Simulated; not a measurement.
# InSiNH6: single points with varied inputs

Aim: run InSiNH6 under a spread of inputs, and see what each costs and gives.

Computed with an electronic-structure code, Gaussian basis. Level: the settings change from run to run.

## 1. The molecule

An earlier PBE0-D4/def2-TZVP relaxation fixed the geometry. In takes a core potential in def2 sets; no spin-orbit term is included.

9 atoms, charge 0, spin multiplicity 1.

Atoms are counted from 1 here; the program's logs count them from 0.

Bond lengths: N1–In2 2.088 Å, N1–H4 1.012 Å, N1–H5 1.012 Å, Si3–H6 1.486 Å, Si3–H7 1.481 Å, Si3–H8 1.483 Å, Si3–H9 1.492 Å. Angles: In2–N1–H4 124.5°, In2–N1–H5 124.4°, H4–N1–H5 108.2°, H6–Si3–H7 110.9°, H6–Si3–H8 110.6°, H6–Si3–H9 107.4°, H7–Si3–H8 111.7°, H7–Si3–H9 108.2°, H8–Si3–H9 107.8°.

Coordinates:

```tsv
atom	x (Å)	y (Å)	z (Å)
N1	0.3015	0.2437	-1.7190
In2	0.8624	2.2428	-1.5033
Si3	-0.2823	-0.3874	1.3870
H4	0.9514	-0.5266	-1.8111
H5	-0.6030	-0.0642	-2.0526
H6	0.8259	0.6021	1.3999
H7	0.1157	-1.6185	0.6657
H8	-1.5101	0.2122	0.8113
H9	-0.5730	-0.7504	2.8049
```

## 2. CAM-B3LYP/def2-mTZVP

This run has density fitting with def2-universal-jkfit, a grid of angular degree 47, relativity set to scalar.

in.yaml reads:

```yaml
crystal:
  periodic: [false, false, false]
  atoms:
    - {symbol: N, position_ang: [0.301504, 0.243663, -1.718986]}
    - {symbol: In, position_ang: [0.862355, 2.242835, -1.503303]}
    - {symbol: Si, position_ang: [-0.282350, -0.387356, 1.387030]}
    - {symbol: H, position_ang: [0.951402, -0.526626, -1.811133]}
    - {symbol: H, position_ang: [-0.602962, -0.064235, -2.052575]}
    - {symbol: H, position_ang: [0.825942, 0.602133, 1.399913]}
    - {symbol: H, position_ang: [0.115707, -1.618517, 0.665711]}
    - {symbol: H, position_ang: [-1.510120, 0.212241, 0.811295]}
    - {symbol: H, position_ang: [-0.572978, -0.750440, 2.804947]}
basis:
  gaussian: {orbitals: def2-mTZVP, fitting: {mean_field: def2-universal-jkfit}, final_grid: {core_spheres: 20, valence_spheres: 16, degree: 47}}
hamiltonian: {xc: {name: CAM-B3LYP}, pseudopotentials: {relativity: scalar}}
```

Run with:

```console
> dft run in.yaml --threads 2 --pin off --events-out ev --progress --plain --max-ram 4352MiB
```

Output:

```text
Functional definition: CAM-B3LYP
  name "CAM-B3LYP"
  cite "Yanai, Tew & Handy, Chem. Phys. Lett. 393, 51 (2004) doi:10.1016/j.cplett.2004.06.011"
  cite "Iikura, Tsuneda, Yanai & Hirao, J. Chem. Phys. 115, 3540 (2001) doi:10.1063/1.1383587"
  cite "Becke, Phys. Rev. A 38, 3098 (1988) doi:10.1103/PhysRevA.38.3098"
  cite "Lee, Yang & Parr, Phys. Rev. B 37, 785 (1988) doi:10.1103/PhysRevB.37.785"
  cite "Vosko, Wilk & Nusair, Can. J. Phys. 58, 1200 (1980) doi:10.1139/p80-159"
  parameter alpha = 0.19
  parameter beta = 0.46
  parameter omega = 0.33/bohr
  parameter ac = 0.81
  # Exact exchange under (alpha + beta erf(omega r))/r, Becke's under what is left of 1/r.
  exchange = (1 - alpha - beta)*b88_x + beta*b88_x_sr(omega) + alpha*exact_x + beta*exact_x_lr(omega)
  correlation = (1 - ac)*vwn5_c + ac*lyp_c
531 factors; integrals over basis functions are off by at most 6.3e-1 eV
531 factors; integrals over basis functions are off by at most 2.6e-5 eV
mean field evaluation 1: about -14645.6098 eV, gradient 6.5e1 eV
mean field evaluation 2: about -14616.8310 eV, gradient 1.1e2 eV
mean field evaluation 4: about -14654.0854 eV, gradient 1.6e0 eV
mean field evaluation 8: about -14654.0947 eV, gradient 3.5e-2 eV
mean field -14654.09470195 eV, -538.5280473944 hartree, gradient 2.9e-5 eV, S^2 0.000000; 0 other end points of the search recorded, 0 dependent functions left out
reference -14654.09484502 eV, -538.5280526522 hartree; 24, 24 occupied and 71, 71 virtual orbitals, 531 factors
Total energy: -14654.09484502 eV, -538.5280526522 hartree
Relativity: scalar
```

Wall time 2.6 s (2 threads of Arm Neoverse V1, shared host).

## 3. B2PLYP/def2-mTZVP

Set apart from the defaults: multiplicity 3.

in.yaml: that of step 2 with these lines changed.

```diff
@@ -13,3 +13,5 @@
 basis:
-  gaussian: {orbitals: def2-mTZVP, fitting: {mean_field: def2-universal-jkfit}, final_grid: {core_spheres: 20, valence_spheres: 16, degree: 47}}
-hamiltonian: {xc: {name: CAM-B3LYP}, pseudopotentials: {relativity: scalar}}
+  gaussian: {orbitals: def2-mTZVP}
+magnetization: {spin_polarized: true, initial_magnetization: 2}
+hamiltonian: {xc: {name: B2PLYP}}
+output: {forces: true}
```

The command is unchanged.

Output, cut to the lines that bear on the results:

```text
Functional definition: B2PLYP
  name "B2PLYP"
  cite "Grimme, J. Chem. Phys. 124, 034108 (2006) doi:10.1063/1.2148954"
  cite "Becke, Phys. Rev. A 38, 3098 (1988) doi:10.1103/PhysRevA.38.3098"
  cite "Lee, Yang & Parr, Phys. Rev. B 37, 785 (1988) doi:10.1103/PhysRevB.37.785"
[...]
991 factors; integrals over basis functions are off by at most 1.0e-3 eV
[...]
mean field -14620.77094130 eV, -537.3034217784 hartree, gradient 3.4e-6 eV, S^2 2.014108; 5 other end points of the search recorded, 0 dependent functions left out
10 core orbitals not correlated: weight in the atoms' cores, before any rotation towards them, 1.000 or more for the frozen orbitals, at most 0.000 for the correlated occupied ones
reference -14620.77112042 eV, -537.3034283607 hartree; 15, 13 occupied and 70, 72 virtual orbitals, 991 factors
second order -12.10948578 eV of doubles, -0.00000000 eV of singles
[...]
Total energy: -14624.04068158 eV, -537.4235825172 hartree
Atom 0 at     0.301504     0.243663    -1.718986 Å, force    -0.239047    -0.421485     0.782152 eV/Å
Atom 1 at     0.862355     2.242835    -1.503303 Å, force    -0.035146    -0.323201    -0.255353 eV/Å
Atom 2 at    -0.282350    -0.387356     1.387030 Å, force    -0.077143    -0.006429     0.176277 eV/Å
Atom 3 at     0.951402    -0.526626    -1.811133 Å, force     0.432035     0.299118    -0.261575 eV/Å
Atom 4 at    -0.602962    -0.064235    -2.052575 Å, force    -0.128279     0.454156    -0.306384 eV/Å
Atom 5 at     0.825942     0.602133     1.399913 Å, force    -0.077744    -0.056398    -0.043355 eV/Å
Atom 6 at     0.115707    -1.618517     0.665711 Å, force    -0.027474     0.094737     0.034986 eV/Å
Atom 7 at    -1.510120     0.212241     0.811295 Å, force     0.110646    -0.073293     0.025746 eV/Å
Atom 8 at    -0.572978    -0.750440     2.804947 Å, force     0.042151     0.032795    -0.152494 eV/Å
Dipole moment:    -0.009968    -0.084943    -0.150612 e Å
```

Wall time 17 s (2 threads of Arm Neoverse V1, shared host); peak memory 0.32 GiB.

Largest force 0.920 eV/Å, dipole 0.83 D, ⟨S²⟩ 2.014.

## 4. PBE0-DH/STO-3G

Set apart from the defaults: atoms shaken by 0.08 Å, a grid of angular degree 23, finite nuclei, high accuracy.

in.yaml reads:

```yaml
crystal:
  periodic: [false, false, false]
  atoms:
    - {symbol: N, position_ang: [0.302888, 0.178431, -1.747215]}
    - {symbol: In, position_ang: [0.962581, 2.169482, -1.491246]}
    - {symbol: Si, position_ang: [-0.290542, -0.410866, 1.470199]}
    - {symbol: H, position_ang: [1.136583, -0.531679, -1.730698]}
    - {symbol: H, position_ang: [-0.522669, 0.022366, -2.035931]}
    - {symbol: H, position_ang: [0.834770, 0.538190, 1.473965]}
    - {symbol: H, position_ang: [0.143127, -1.598848, 0.549628]}
    - {symbol: H, position_ang: [-1.483257, 0.149803, 0.772074]}
    - {symbol: H, position_ang: [-0.660836, -0.857674, 2.678048]}
basis:
  gaussian: {orbitals: STO-3G, final_grid: {core_spheres: 8, valence_spheres: 7, degree: 23}, nuclear_model: gaussian}
hamiltonian: {xc: {name: PBE0-DH}}
accuracy: high
```

Same command.

Output, cut to the lines that bear on the results:

```text
Functional definition: PBE0-DH
  name "PBE0-DH"
  cite "Brémond & Adamo, J. Chem. Phys. 135, 024106 (2011) doi:10.1063/1.3604569"
  cite "Perdew, Burke & Ernzerhof, Phys. Rev. Lett. 77, 3865 (1996) doi:10.1103/PhysRevLett.77.3865"
[...]
890 factors; integrals over basis functions are off by at most 9.3e-9 eV
[...]
mean field -164028.19520670 eV, -6027.9249915422 hartree, gradient 7.5e-8 eV, S^2 0.000000; 0 other end points of the search recorded, 0 dependent functions left out
24 core orbitals not correlated: weight in the atoms' cores, before any rotation towards them, 1.000 or more for the frozen orbitals, at most 0.000 for the correlated occupied ones
reference -164028.19520845 eV, -6027.9249916065 hartree; 14, 14 occupied and 9, 9 virtual orbitals, 890 factors
second order -4.51388113 eV of doubles, -0.00000000 eV of singles
Total energy: -164028.75944359 eV, -6027.9457268655 hartree
```

It took 1.2 s on 2 threads of Arm Neoverse V1, shared host.

## 5. RPBE/x2c-TZVPPall

This run has D3(BJ) dispersion.

in.yaml reads:

```yaml
crystal:
  periodic: [false, false, false]
  atoms:
    - {symbol: N, position_ang: [0.301504, 0.243663, -1.718986]}
    - {symbol: In, position_ang: [0.862355, 2.242835, -1.503303]}
    - {symbol: Si, position_ang: [-0.282350, -0.387356, 1.387030]}
    - {symbol: H, position_ang: [0.951402, -0.526626, -1.811133]}
    - {symbol: H, position_ang: [-0.602962, -0.064235, -2.052575]}
    - {symbol: H, position_ang: [0.825942, 0.602133, 1.399913]}
    - {symbol: H, position_ang: [0.115707, -1.618517, 0.665711]}
    - {symbol: H, position_ang: [-1.510120, 0.212241, 0.811295]}
    - {symbol: H, position_ang: [-0.572978, -0.750440, 2.804947]}
basis:
  gaussian: {orbitals: x2c-TZVPPall}
hamiltonian: {xc: {name: RPBE}, dispersion: d3bj}
output: {forces: true}
```

Launched as before.

Output, cut to the lines that bear on the results:

```text
Functional definition: RPBE
  name "RPBE"
  cite "Hammer, Hansen & Nørskov, Phys. Rev. B 59, 7413 (1999) doi:10.1103/PhysRevB.59.7413"
  cite "Perdew, Burke & Ernzerhof, Phys. Rev. Lett. 77, 3865 (1996) doi:10.1103/PhysRevLett.77.3865"
[...]
1364 factors; their error is unknown
[...]
mean field -169512.89868510 eV, -6229.4841267078 hartree, gradient 7.1e-5 eV, S^2 0.000000; 0 other end points of the search recorded, 0 dependent functions left out
[...]
reference -169512.89872869 eV, -6229.4841283098 hartree; 38, 38 occupied and 179, 179 virtual orbitals, 1364 factors
Total energy: -169513.87722329 eV, -6229.5200873230 hartree
Relativity: scalar
Atom 0 at     0.301504     0.243663    -1.718986 Å, force    -0.015291    -0.004238     0.114568 eV/Å
Atom 1 at     0.862355     2.242835    -1.503303 Å, force     0.052555     0.222110     0.120427 eV/Å
Atom 2 at    -0.282350    -0.387356     1.387030 Å, force     0.041728     0.085775    -0.104285 eV/Å
Atom 3 at     0.951402    -0.526626    -1.811133 Å, force     0.208893    -0.223001    -0.019973 eV/Å
Atom 4 at    -0.602962    -0.064235    -2.052575 Å, force    -0.282319    -0.077269    -0.099754 eV/Å
Atom 5 at     0.825942     0.602133     1.399913 Å, force     0.112247     0.108518    -0.023447 eV/Å
Atom 6 at     0.115707    -1.618517     0.665711 Å, force     0.044667    -0.130469    -0.086357 eV/Å
Atom 7 at    -1.510120     0.212241     0.811295 Å, force    -0.125470     0.065963    -0.068898 eV/Å
Atom 8 at    -0.572978    -0.750440     2.804947 Å, force    -0.037010    -0.047388     0.167719 eV/Å
Dipole moment:     0.049000     0.057638    -0.232416 e Å
```

It took 4.7 s on 2 threads of Arm Neoverse V1, shared host; peak memory 0.27 GiB.

Largest force 0.309 eV/Å, dipole 1.17 D.

## 6. B97/def2-TZVPD

Options: a grid of angular degree 47.

in.yaml: that of step 5 with these lines changed.

```diff
@@ -13,4 +13,3 @@
 basis:
-  gaussian: {orbitals: x2c-TZVPPall}
-hamiltonian: {xc: {name: RPBE}, dispersion: d3bj}
-output: {forces: true}
+  gaussian: {orbitals: def2-TZVPD, final_grid: {core_spheres: 20, valence_spheres: 16, degree: 47}}
+hamiltonian: {xc: {name: B97}}
```

Same command.

Output, cut to the lines that bear on the results:

```text
Functional definition: B97
  name "B97"
  cite "Becke, J. Chem. Phys. 107, 8554 (1997) doi:10.1063/1.475007"
[...]
      + integral(e_c_pw_opposite_spin*poly(b97_u_opposite, cos0, cos1, cos2))
1280 factors; their error is unknown
[...]
mean field -14639.50242190 eV, -537.9917909936 hartree, gradient 6.7e-5 eV, S^2 0.000000; 0 other end points of the search recorded, 0 dependent functions left out
reference -14639.50245939 eV, -537.9917923713 hartree; 24, 24 occupied and 166, 166 virtual orbitals, 1280 factors
Total energy: -14639.50245939 eV, -537.9917923713 hartree
```

It took 7 s on 2 threads of Arm Neoverse V1, shared host; peak memory 0.36 GiB.

## 7. B2PLYP/def2-SVP

in.yaml: that of step 6 with these lines changed.

```diff
@@ -13,3 +13,3 @@
 basis:
-  gaussian: {orbitals: def2-TZVPD, final_grid: {core_spheres: 20, valence_spheres: 16, degree: 47}}
-hamiltonian: {xc: {name: B97}}
+  gaussian: {orbitals: def2-SVP}
+hamiltonian: {xc: {name: B2PLYP}}
```

The command is unchanged.

Output, cut to the lines that bear on the results:

```text
Functional definition: B2PLYP
  name "B2PLYP"
  cite "Grimme, J. Chem. Phys. 124, 034108 (2006) doi:10.1063/1.2148954"
  cite "Becke, Phys. Rev. A 38, 3098 (1988) doi:10.1103/PhysRevA.38.3098"
  cite "Lee, Yang & Parr, Phys. Rev. B 37, 785 (1988) doi:10.1103/PhysRevB.37.785"
[...]
961 factors; integrals over basis functions are off by at most 1.2e-3 eV
[...]
mean field -14619.30187491 eV, -537.2494345843 hartree, gradient 6.8e-6 eV, S^2 0.000000; 0 other end points of the search recorded, 0 dependent functions left out
10 core orbitals not correlated: weight in the atoms' cores, before any rotation towards them, 1.000 or more for the frozen orbitals, at most 0.000 for the correlated occupied ones
reference -14619.30204844 eV, -537.2494409612 hartree; 14, 14 occupied and 64, 64 virtual orbitals, 961 factors
second order -12.42347128 eV of doubles, -0.00000000 eV of singles
Total energy: -14622.65638568 eV, -537.3727105813 hartree
```

Wall time 2.6 s (2 threads of Arm Neoverse V1, shared host).

## 8. B2GP-PLYP/def2-mTZVP

Set apart from the defaults: unrestricted orbitals, the search for lower states set to light.

in.yaml: that of step 7 with these lines changed.

```diff
@@ -13,3 +13,6 @@
 basis:
-  gaussian: {orbitals: def2-SVP}
-hamiltonian: {xc: {name: B2PLYP}}
+  gaussian: {orbitals: def2-mTZVP}
+magnetization: {spin_polarized: true, initial_magnetization: 0}
+hamiltonian: {xc: {name: B2GP-PLYP}}
+scf: {lower_state_search: light}
+output: {forces: true}
```

Same command.

Output, cut to the lines that bear on the results:

```text
Functional definition: B2GP-PLYP
  name "B2GP-PLYP"
  cite "Karton, Tarnopolsky, Lamère, Schatz & Martin, J. Phys. Chem. A 112, 12868 (2008) doi:10.1021/jp801805p"
  cite "Becke, Phys. Rev. A 38, 3098 (1988) doi:10.1103/PhysRevA.38.3098"
  cite "Lee, Yang & Parr, Phys. Rev. B 37, 785 (1988) doi:10.1103/PhysRevB.37.785"
[...]
991 factors; integrals over basis functions are off by at most 1.0e-3 eV
[...]
mean field -14619.02837930 eV, -537.2393838060 hartree, gradient 2.4e-6 eV, S^2 0.000000; 0 other end points of the search recorded, 0 dependent functions left out
10 core orbitals not correlated: weight in the atoms' cores, before any rotation towards them, 1.000 or more for the frozen orbitals, at most 0.000 for the correlated occupied ones
reference -14619.02850909 eV, -537.2393885756 hartree; 14, 14 occupied and 71, 71 virtual orbitals, 991 factors
second order -11.91138257 eV of doubles, -0.00000000 eV of singles
[...]
Total energy: -14623.31660681 eV, -537.3969732604 hartree
Atom 0 at     0.301504     0.243663    -1.718986 Å, force    -0.018649    -0.079980     0.004803 eV/Å
Atom 1 at     0.862355     2.242835    -1.503303 Å, force     0.064742     0.222194    -0.022799 eV/Å
Atom 2 at    -0.282350    -0.387356     1.387030 Å, force    -0.014673    -0.023277     0.068252 eV/Å
Atom 3 at     0.951402    -0.526626    -1.811133 Å, force     0.063676    -0.074736    -0.018384 eV/Å
Atom 4 at    -0.602962    -0.064235    -2.052575 Å, force    -0.088860    -0.026200    -0.042865 eV/Å
Atom 5 at     0.825942     0.602133     1.399913 Å, force    -0.127668    -0.119067     0.011376 eV/Å
Atom 6 at     0.115707    -1.618517     0.665711 Å, force    -0.045328     0.131230     0.086923 eV/Å
Atom 7 at    -1.510120     0.212241     0.811295 Å, force     0.133670    -0.070066     0.071001 eV/Å
Atom 8 at    -0.572978    -0.750440     2.804947 Å, force     0.033091     0.039902    -0.158306 eV/Å
Dipole moment:     0.041688     0.032654    -0.218637 e Å
```

Wall time 10 s (2 threads of Arm Neoverse V1, shared host); peak memory 0.32 GiB.

Largest force 0.233 eV/Å, dipole 1.08 D, ⟨S²⟩ 0.000.

## 9. r2SCAN50/def2-TZVPP

Set apart from the defaults: unrestricted orbitals, D4 dispersion.

in.yaml: that of step 8 with these lines changed.

```diff
@@ -13,6 +13,4 @@
 basis:
-  gaussian: {orbitals: def2-mTZVP}
+  gaussian: {orbitals: def2-TZVPP}
 magnetization: {spin_polarized: true, initial_magnetization: 0}
-hamiltonian: {xc: {name: B2GP-PLYP}}
-scf: {lower_state_search: light}
-output: {forces: true}
+hamiltonian: {xc: {name: r2SCAN50}, dispersion: d4}
```

The command is unchanged.

Output, cut to the lines that bear on the results:

```text
Functional definition: r2SCAN50
  name "r2SCAN50"
  cite "Bursch, Neugebauer, Ehlert & Grimme, J. Chem. Phys. 156, 134105 (2022) doi:10.1063/5.0086040"
  cite "Furness, Kaplan, Ning, Perdew & Sun, J. Phys. Chem. Lett. 11, 8208 (2020) doi:10.1021/acs.jpclett.0c02405"
  cite "Furness, Kaplan, Ning, Perdew & Sun, J. Phys. Chem. Lett. 11, 9248 (2020) doi:10.1021/acs.jpclett.0c03077"
  parent r2scan
[...]
1358 factors; their error is unknown
[...]
mean field -14638.06372056 eV, -537.9389196948 hartree, gradient 7.1e-5 eV, S^2 0.000000; 1 other end points of the search recorded, 0 dependent functions left out
reference -14638.06373272 eV, -537.9389201415 hartree; 24, 24 occupied and 183, 183 virtual orbitals, 1358 factors
Total energy: -14638.12742303 eV, -537.9412607173 hartree
```

Wall time 14 s (2 threads of Arm Neoverse V1, shared host); peak memory 0.69 GiB.

⟨S²⟩ 0.000.

## 10. The runs in one table

```tsv
level	charge	multiplicity	geometry	functions	energy (eV)	time
CAM-B3LYP/def2-mTZVP	0	1	relaxed	95	-14654.095	2.6 s
B2PLYP/def2-mTZVP	0	3	relaxed	95	-14624.041	17 s
PBE0-DH/STO-3G	0	1	shaken	47	-164028.759	1.2 s
RPBE/x2c-TZVPPall	0	1	relaxed	217	-169513.877	4.7 s
B97/def2-TZVPD	0	1	relaxed	190	-14639.502	7 s
B2PLYP/def2-SVP	0	1	relaxed	88	-14622.656	2.6 s
B2GP-PLYP/def2-mTZVP	0	1	relaxed	95	-14623.317	10 s
r2SCAN50/def2-TZVPP	0	1	relaxed	207	-14638.127	14 s
```

## 11. Results

```
                                         quantity                    value
                                             runs                        8
                                         quickest    PBE0-DH/STO-3G, 1.2 s
                                          slowest  B2PLYP/def2-mTZVP, 17 s
spread of total energies, same state and geometry              154891.2 eV
                  dipole, same state and geometry           1.08 to 1.17 D
```

Run time spans a factor of 14, from PBE0-DH/STO-3G to B2PLYP/def2-mTZVP. Total energies of the same state differ by 154891 eV between levels (basis, cores and relativity included), so only differences within one level mean anything. Relativity, where set, shifts totals too. At the PBE0-D4/def2-TZVP geometry and in the same state, other levels leave forces up to 0.31 eV/Å (RPBE/x2c-TZVPPall). The dipole changes by 9 % between the lowest and highest value.
